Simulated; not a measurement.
# CdBr2: guest atoms put in, part 2 of 4

The task, for CdBr2: test it as a host for Li and test it as a host for K.

DFT r2SCAN, scalar-relativistic, plane waves, PAW.

### Step 6. Full relaxation

The COD entry's cell or inner coordinates are ideal or old and differ from later refinements, so a difference from it is no clean test against experiment.

input.yaml

```yaml
crystal:
  lattice:
    - [2.0026453773, 1.159182369, 7.1871068337]
    - [-2.0026453773, 1.159182369, 7.1871068337]
    - [0.0, -2.3121638478, 7.1860208645]
  atoms:
    - { symbol: Cd, position: [-0.0174908185, -0.0174908185, 0.0384781376] }
    - { symbol: Br, position: [0.2190286064, 0.2190286064, 0.2748182005] }
    - { symbol: Br, position: [0.746395927, 0.746395927, 0.8013313073] }
    - { symbol: Li, position: [0.4826667454, 0.4826667454, 0.5381950371] }
basis:
  ecutwfc: 500
kpoints:
  mp_grid: { grid: [10, 10, 10] }
hamiltonian:
  xc: r2scan
scf:
  occupations: { method: gaussian, width: 0.1 }
output:
  forces: true
  stress: true
  eigenvalues: true
relax:
  adjacent_minimum: "off"
  f_tol: 0.025
  max_steps: 70
  cell: { stress_tol: 0.12 }
```

Command:

```console
> dft run input.yaml --threads 2 --pin off --max-ram 5120MiB --backend cpu --events-out ev --progress --plain --runs-dir out
```

The log of the run:

```text
Warning: RAYON_NUM_THREADS=2 ignored (pool sized by the plan → 2); use --threads N
basis.fft_grid_basis auto: the FFT boxes are laid along the combinations [[1, -1, 0], [1, 0, -1], [0, 0, 1]] of the cell's own vectors, 4.005, 4.008 and 7.549 Å long. The dense box has 30×30×60 points. Along the cell's own vectors, as sized, it would have 60×60×60, 4.00 times as many. basis.fft_grid_basis: typed keeps the cell's own vectors: state it where this run's energies or levels are differenced outside the engine with another run's, or held beside a run that keeps those vectors.
Engine: dft, x86_64-unknown-linux-gnu
Pseudopotentials: kind: paw
Pseudopotential: Cd, paw, valence charge 20, recommended cutoff 500 eV (meta_gga), Cd.paw
Pseudopotential: Br, paw, valence charge 7, recommended cutoff 500 eV (meta_gga), Br.paw
Pseudopotential: Li, paw, valence charge 3, recommended cutoff 500 eV (meta_gga), Li.paw
Functional definition: r2SCAN
  parameter k0 = 0.174
  parameter k1 = 0.065
  parameter a1 = 4.9479
  exchange = r2scan_x(k0 = k0, k1 = k1, a1 = a1)
  correlation = r2scan_c
Crystal: 4 atoms, lattice volume = 99.923 Å³
Basis set: ecut = 500 eV, 2571 PW (Γ), FFT grids on a1−a2, a1−a3, a3, exchange–correlation on 120×120×240 points (64 copies of the dense FFT grid, shifted against one another)
Bands: 23, of which v1, the nominal top of the filled ones, is band 19 counted from 1 (18 counted from 0)
Symmetry: 2 space group operations
Space group: Cm (ITA 8), of the structure as read, at distance tolerance 4.6e-5 Å
k-points: 282 of 1000 (time reversal used)
Non-local potential: Cd, projectors of the file, l = 0: 3, l = 1: 2, l = 2: 2, l = 3: 1
Non-local potential: Br, projectors of the file, l = 0: 2, l = 1: 2, l = 2: 2
Non-local potential: Li, projectors of the file, l = 0: 3, l = 1: 2, l = 2: 1
PAW form: soft (Blöchl's): semilocal exchange-correlation on the pseudo side does not see the compensation charge
PAW frozen core: Cd, regenerated for the run's functional (the file was generated under x = pbe(κ = 0.804, μ = 0.2195149727645171), c = pbe(β = 0.06672455060314922))
PAW frozen core: Br, regenerated for the run's functional (the file was generated under x = pbe(κ = 0.804, μ = 0.2195149727645171), c = pbe(β = 0.06672455060314922))
PAW one-centre angular grid: Cd, 590 points (default); XC on 160 Gauss nodes
PAW one-centre angular grid: Br, 302 points (default); XC on 160 Gauss nodes
PAW one-centre angular grid: Li, 302 points (default); XC on 327 of its mesh's 2665 points in the sphere
Initial density: superposition of atomic densities (neutral atoms: chi_scale 0, normalization atom), corrected by the library's trained network
Initial wavefunctions: pseudopotential atomic-orbital guess
Functional: x = r2scan, c = r2scan; τ floored in thin density (d = 2e-4 eV/Å³)
SCF iter   1: F=—  HF=-14062.857355 eV  |F-HF|=—  |Δ(HF+E_count)|=         —  Δρ=5.55e-3  dr2=5.91e-2  dr2_τ=9.50e-3  ethr=1.77e-3  ⟨swp⟩=5.6  Hψ=28367  notcnv=0
preconditioner: auto → Kerker (q_TF=auto, 2.312 Å⁻¹)  [metal: Δε(μ)=0.009 eV  Ē_g=11.922 eV  σ=0.100 eV  W_gap=0.05  n_scr=22 (ndim 8)  ℏωp=19.3 eV  f_vac=0.005  D(μ)=3.64/eV (n_scr^D=28)]
SCF iter   2: F=—  HF=-14062.874570 eV  |F-HF|=—  |Δ(HF+E_count)|=   1.72e-2  Δρ=3.49e-3  dr2=2.91e-2  dr2_τ=7.14e-4  ethr=1.60e-4  ⟨swp⟩=2.3  Hψ=11436  notcnv=0
SCF iter   3: F=—  HF=-14062.870728 eV  |F-HF|=—  |Δ(HF+E_count)|=   3.84e-3  Δρ=7.72e-4  dr2=2.31e-3  dr2_τ=2.34e-5  ethr=7.87e-5  ⟨swp⟩=2.0  Hψ=7889  notcnv=0
SCF iter   4: F=—  HF=-14062.870780 eV  |F-HF|=—  |Δ(HF+E_count)|=   5.19e-5  Δρ=3.26e-4  dr2=4.71e-4  dr2_τ=5.93e-6  ethr=6.24e-6  ⟨swp⟩=2.7  Hψ=9675  notcnv=0
SCF iter   5: F=—  HF=-14062.870703 eV  |F-HF|=—  |Δ(HF+E_count)|=   7.66e-5  Δρ=1.74e-4  dr2=5.17e-5  dr2_τ=3.23e-6  ethr=1.27e-6  ⟨swp⟩=2.0  Hψ=8399  notcnv=0
SCF iter   6: F=—  HF=-14062.870697 eV  |F-HF|=—  |Δ(HF+E_count)|=   6.38e-6  Δρ=6.33e-5  dr2=8.96e-6  dr2_τ=3.21e-7  ethr=1.40e-7  ⟨swp⟩=2.4  Hψ=11111  notcnv=0
SCF iter   7: F=—  HF=-14062.870697 eV  |F-HF|=—  |Δ(HF+E_count)|=   4.17e-7  Δρ=2.09e-5  dr2=8.18e-7  dr2_τ=3.83e-8  ethr=2.42e-8  ⟨swp⟩=2.2  Hψ=10279  notcnv=0
SCF iter   8: F=-14062.870696 eV  HF=-14062.870696 eV  |F-HF|=1.58e-8  |Δ(HF+E_count)|=   7.42e-8  Δρ=5.54e-6  dr2=5.03e-8  dr2_τ=8.42e-10  ethr=2.70e-10  ⟨swp⟩=4.1  Hψ=32750  notcnv=0
SCF 1 converged in 8 iterations: F = -14062.870696 eV  dr2 = 5.03e-8
relax step   1: F+E_penalty+E_count = -14062.87069649 eV  Δ(F+E_penalty+E_count) = +0.000e0 eV  max|allowed force component| = 8.581e-3 eV/Å  Δτ_max = 0.0000 Å  P = +0.038 GPa  Ω = 99.923 Å³  (8 SCF iters, dr2 threshold 1.00e-7 eV, accepted)
Initial density: handed on by an earlier stage of this run
Initial wavefunctions: pseudopotential atomic-orbital guess (no wavefunctions were taken with the density)
iter 1 solved again at ethr=6.90e-8 eV; its pass at ethr=3.10e-3 eV (dr2=2.55e-5 eV) is discarded
SCF iter   1: F=—  HF=-14062.870696 eV  |F-HF|=—  |Δ(HF+E_count)|=         —  Δρ=5.60e-6  dr2=5.04e-8  dr2_τ=9.47e-10  ethr=6.90e-8  ⟨swp⟩=4.7  Hψ=51746  notcnv=0
preconditioner: auto → Kerker (q_TF=auto, 2.312 Å⁻¹)  [metal: Δε(μ)=0.001 eV  Ē_g=11.906 eV  σ=0.100 eV  W_gap=0.00  n_scr=22 (ndim 8)  ℏωp=19.3 eV  f_vac=0.003  D(μ)=3.67/eV (n_scr^D=28)]
SCF iter   2: F=—  HF=-14062.870696 eV  |F-HF|=—  |Δ(HF+E_count)|=   8.65e-7  Δρ=3.87e-6  dr2=2.77e-8  dr2_τ=3.06e-10  ethr=1.36e-10  ⟨swp⟩=2.2  Hψ=10621  notcnv=0
SCF iter   3: F=—  HF=-14062.870697 eV  |F-HF|=—  |Δ(HF+E_count)|=   1.13e-8  Δρ=1.06e-6  dr2=1.90e-9  dr2_τ=2.44e-10  ethr=7.48e-11  ⟨swp⟩=2.0  Hψ=8191  notcnv=0
SCF iter   4: F=-14062.870697 eV  HF=-14062.870697 eV  |F-HF|=1.09e-10  |Δ(HF+E_count)|=  1.13e-10  Δρ=3.72e-7  dr2=1.80e-10  dr2_τ=5.66e-12  ethr=1.00e-12  ⟨swp⟩=4.9  Hψ=32534  notcnv=0
SCF 2 converged in 4 iterations: F = -14062.870697 eV  dr2 = 1.80e-10
relax step   2: F+E_penalty+E_count = -14062.87069650 eV  Δ(F+E_penalty+E_count) = -8.797e-9 eV  max|allowed force component| = 8.613e-3 eV/Å  Δτ_max = 0.0000 Å  P = +0.038 GPa  Ω = 99.923 Å³  stress off target by 8.86e-2 GPa  SCF on the basis re-selected at this cell (its energy is not comparable with the rows above)  (4 SCF iters)
basis re-selected at this cell: Δ(F+E_penalty+E_count) = -8.797e-9 eV, ΔP = -0.000 GPa vs the last step (what re-selecting the basis moved, of the pressure what is left beyond the Pulay correction that the steps carried, after the strain that the cell walked since its last selection, with what the two solves' SCF thresholds leave and, on support functions, any second-order correction that the steps lacked; it is no measure of the basis error at this ecutwfc). This SCF's stress stands 8.86e-2 GPa from its target on what of the cell is left free (relax.cell.stress_tol is 1.20e-1 GPa) and its largest allowed force component is 8.61e-3 eV/Å (relax.f_tol is 2.50e-2 eV/Å): within both
SCF converged after 4 iterations
Free energy (F): -14062.870697 eV
Harris-Foulkes:  -14062.870697 eV  (|F-HF|=1.09e-10)
Internal energy: -14062.852358 eV  (E = F + TS)
E sigma→0 (E₀):  -14062.861527 eV
Entropy (-TS):   -0.018339 eV (-4.585 meV/atom)
Fermi energy:    6.272719 eV
--- Per-component energies (eV) ---
  E_band       = -681.302786
  E_kinetic    = 795.729546
  E_local      = -4977.540727  (includes V_loc(G=0)·N_el)
  E_nonlocal   = 141.174037
  E_hartree    = 2209.503485
  E_xc         = -679.662459
  E_vxc        = -488.995569  (∫ρ·V_xc dr)
  E_paw        = -8669.295706  (= ΣΔE_a)
  E_vpaw       = -600.443607  (= ΣTr[D̂ρ^β])
  E_aug_tail   = -0.000092  (compensation charges beyond the density's cutoff)
  E_vtau       = 29.766328  (kinetic-family band-sum trace: ∫τ·v_τ [+ j·A + Jᵃ·Aᵃ] dr)
  E_ewald      = -2881.879283
  E_core_change = -0.881158  (= ΣΔE_core)
  E_smearing   = -0.018339  (= −TS)
  E_closure    = 0.000000  (closes the sum)
  Σ components = -14062.870697   (vs F -14062.870697, Δ=0.00e0)
--- Forces (eV/Å), atoms counted from 1 ---
  atom   1  Cd     0.00000000     0.00045704     0.00038567
  atom   2  Br     0.00000000    -0.00030209    -0.00861285
  atom   3  Br     0.00000000    -0.00017977     0.00857199
  atom   4  Li     0.00000000     0.00002126    -0.00034461
  max |Σ_I F_I| component: 3.56e-6 eV/Å
--- Stress (GPa, compression-positive) ---
        0.016878      -0.000000       0.000000
       -0.000000       0.009633      -0.001589
        0.000000      -0.001589       0.088545
  P = ⅓ Tr σ = 0.0384 GPa (0.384 kbar)
--- Band table (eV; the first three rows and the last of 282) ---
  k-point 0: bands = ["-99.4962", "-59.6597", "-59.6596", "-59.6383", "-42.2022", "-10.4740", "-10.0980", "-2.9525", "-2.9519", "-2.9299", "-2.8468", "-2.8465", "-0.0233", "2.6759", "3.0605", "3.0627", "3.1455", "3.1488", "5.1544", "9.2392", "11.9902", "11.9934", "12.0002"]
  k-point 1: bands = ["-99.4962", "-59.6597", "-59.6596", "-59.6383", "-42.2022", "-10.4409", "-10.0817", "-2.9560", "-2.9390", "-2.9191", "-2.8525", "-2.8495", "0.0643", "2.4864", "2.7827", "2.9745", "2.9806", "3.1264", "5.4642", "9.5805", "11.5127", "12.1434", "12.3404"]
  k-point 2: bands = ["-99.4961", "-59.6598", "-59.6598", "-59.6383", "-42.2021", "-10.3510", "-10.0398", "-2.9691", "-2.9093", "-2.8895", "-2.8683", "-2.8532", "0.3264", "1.9205", "2.1050", "2.8114", "2.8947", "3.0318", "5.9908", "10.1697", "10.7521", "12.4111", "12.4649"]
  k-point 281: bands = ["-99.4962", "-59.6597", "-59.6596", "-59.6383", "-42.2022", "-10.4057", "-10.1764", "-2.9521", "-2.9515", "-2.9278", "-2.8465", "-2.8461", "0.8031", "1.1744", "2.9537", "2.9574", "3.2505", "3.2524", "6.4773", "9.0137", "10.8062", "12.9445", "12.9491"]
--- Relaxed structure (1 steps of the walk, 1 accepted, 1 SCFs on fresh bases) ---
  F+E_penalty+E_count = -14062.87069650 eV   max|allowed force component| = 8.613e-3 eV/Å   (the final SCF, on the basis selected at the relaxed cell)
  cell:  # Å, volume = 99.9227 Å³
    - [2.0026453773, 1.159182369, 7.1871068337]
    - [-2.0026453773, 1.159182369, 7.1871068337]
    - [0.0, -2.3121638478, 7.1860208645]
  atoms:
    - { symbol: Cd, position: [-0.017490818500000005, -0.017490818500000005, 0.0384781376] }
    - { symbol: Br, position: [0.2190286064, 0.2190286064, 0.27481820050000005] }
    - { symbol: Br, position: [0.7463959270000002, 0.7463959270000002, 0.8013313073000002] }
    - { symbol: Li, position: [0.4826667454, 0.4826667454, 0.5381950371000002] }
```

It took 96 s on 2 threads of AMD EPYC 7R43 (Zen 3), shared host; peak memory 1.1 GiB.

Relaxation path:

```
step  energy from step 1 (eV/cell)  largest force component (eV/Å)  pressure (GPa)  volume (Å³)
   1                        0.0000                          0.0086            0.04        99.92
   2                        0.0000                          0.0086            0.04        99.92
```

Step 1 is the start. Step 2 repeats the geometry before on a plane-wave basis chosen anew for that cell, so the energy can jump there without any move; the table keeps such jumps.

| input's cell | before | after | change |
| --- | --- | --- | --- |
| a (Å) | 7.550 | 7.550 | +0.0 % |
| b (Å) | 7.550 | 7.550 | +0.0 % |
| c (Å) | 7.549 | 7.549 | -0.0 % |
| volume (Å³/atom) | 24.98 | 24.98 | +0.0 % |

### Step 7. Energies and cells of the cases

Reference energies from separate runs at this level: Li metal -205.133 eV an atom. All energies are at zero smearing, without zero-point or thermal terms. Rows of cases run before this session are included.

```
                                     case  formula  energy (eV/cell)  energy per guest taken up (eV)  mean voltage (V)  ΔV (%)  Δ of the computed cell's vectors (%)  space group  gap (eV)
1 Li put on empty site 1 in one host cell  LiCdBr2       -14062.8623                           -0.63              0.63    +9.6                        +8.5 +8.5 +8.5         R-3m         0
1 Li put on empty site 2 in one host cell  LiCdBr2       -14062.8615                           -0.63              0.63    +9.3                        +8.7 +8.7 +8.7         R-3m         0
```

Surroundings of the first guest after relaxing: case 1, 6 host atoms (Br) from 2.76 Å; case 2, 6 host atoms (Br) from 2.76 Å.

### Step 8. Next: 1 K put on empty site 1 in one host cell

The empty site lies 2.88 Å from the nearest host atom; the cell of 1 host cell is widened for the start only if the site is tight.

The cell holds 1 Cd, 2 Br, 1 K: a = 7.880 Å, b = 7.880 Å, c = 7.880 Å, α = 29.52°, β = 29.52°, γ = 29.52°.

### Step 9. A first look at the start

input.yaml

```yaml
crystal:
  lattice:
    - [2.0076641456, 1.1591254349, 7.5309332919]
    - [-2.0076641456, 1.1591254349, 7.5309332919]
    - [0.0, -2.3182508699, 7.5309332918]
  atoms:
    - { symbol: Cd, position: [0.0, 0.0, 0.0] }
    - { symbol: Br, position: [0.2643011393, 0.2643011393, 0.2643011393] }
    - { symbol: Br, position: [0.7356988608, 0.7356988608, 0.7356988608] }
    - { symbol: K, position: [0.5000000001, 0.5000000001, 0.5000000001] }
basis:
  ecutwfc: 500
kpoints:
  mp_grid: { grid: [6, 6, 6] }
hamiltonian:
  xc: r2scan
scf:
  occupations: { method: gaussian, width: 0.1 }
output:
  forces: true
  stress: true
  eigenvalues: true
```

Command:

```console
> dft run input.yaml --threads 2 --pin off --max-ram 5120MiB --backend cpu --events-out ev --progress --plain --runs-dir out
```

The log of the run, cut to the lines that bear on the results:

```text
[...]
SCF converged after 9 iterations
Free energy (F): -15399.717295 eV
[...]
E sigma→0 (E₀):  -15399.706522 eV
Entropy (-TS):   -0.021548 eV (-5.387 meV/atom)
Fermi energy:    9.523806 eV
[...]
--- Forces (eV/Å), atoms counted from 1 ---
  atom   1  Cd     0.00000000     0.00000000     0.00000000
  atom   2  Br    -0.00000000     0.00000000    -1.31135874
  atom   3  Br     0.00000000    -0.00000000     1.31135874
  atom   4  K     -0.00000000     0.00000000     0.00000000
[...]
--- Stress (GPa, compression-positive) ---
       10.656802       0.000000      -0.000000
        0.000000      10.656802       0.000000
       -0.000000       0.000000       8.754483
  P = ⅓ Tr σ = 10.0227 GPa (100.227 kbar)
--- Band table (eV; the first three rows and the last of 32) ---
[... band rows left out ...]
[...]
```

Run time: 5.4 s. Hardware: 2 threads of AMD EPYC 7R43 (Zen 3), shared host; peak memory 0.71 GiB.

From the probe: pressure 10.0 GPa, largest force 1.31 eV/Å, gap on this mesh none (metal). Stress or forces are large, so a loose relaxation on a coarse mesh comes first.

### Step 10. A loose first relaxation

input.yaml: that of step 9 with these lines changed.

```diff
@@ -22 +22,6 @@
   eigenvalues: true
+relax:
+  adjacent_minimum: "off"
+  f_tol: 0.0325
+  max_steps: 70
+  cell: { stress_tol: 0.24 }
```

Command:

```console
> dft run input.yaml --threads 2 --pin off --max-ram 5120MiB --backend cpu --events-out ev --progress --plain --runs-dir out
```

The log of the run, cut to the lines that bear on the results:

```text
Warning: RAYON_NUM_THREADS=2 ignored (pool sized by the plan → 2); use --threads N
[...]
[... 3 set-up lines as earlier in the session ...]
Pseudopotential: K, paw, valence charge 9, recommended cutoff 500 eV (meta_gga), K.paw
[... 1 set-up line as earlier in the session ...]
[...]
Crystal: 4 atoms, lattice volume = 105.153 Å³
[...]
relax step   4: F+E_penalty+E_count = -15400.70789171 eV  Δ(F+E_penalty+E_count) = -5.114e-2 eV  max|allowed force component| = 3.379e-2 eV/Å  Δτ_max = 0.0015 Å  P = -0.048 GPa  Ω = 134.066 Å³  energy of the carried Pulay correction = -6.364e-3 eV  (8 SCF iters, dr2 threshold 4.00e-7 eV, accepted)
[...]
SCF iter   5: F=—  HF=-15400.726712 eV  |F-HF|=—  |Δ(HF+E_count)|=   5.22e-7  Δρ=4.93e-5  dr2=2.57e-6  dr2_τ=1.01e-7  ethr=2.45e-8  ⟨swp⟩=2.0  Hψ=1528  notcnv=0
```

[end of part 2 of 4]
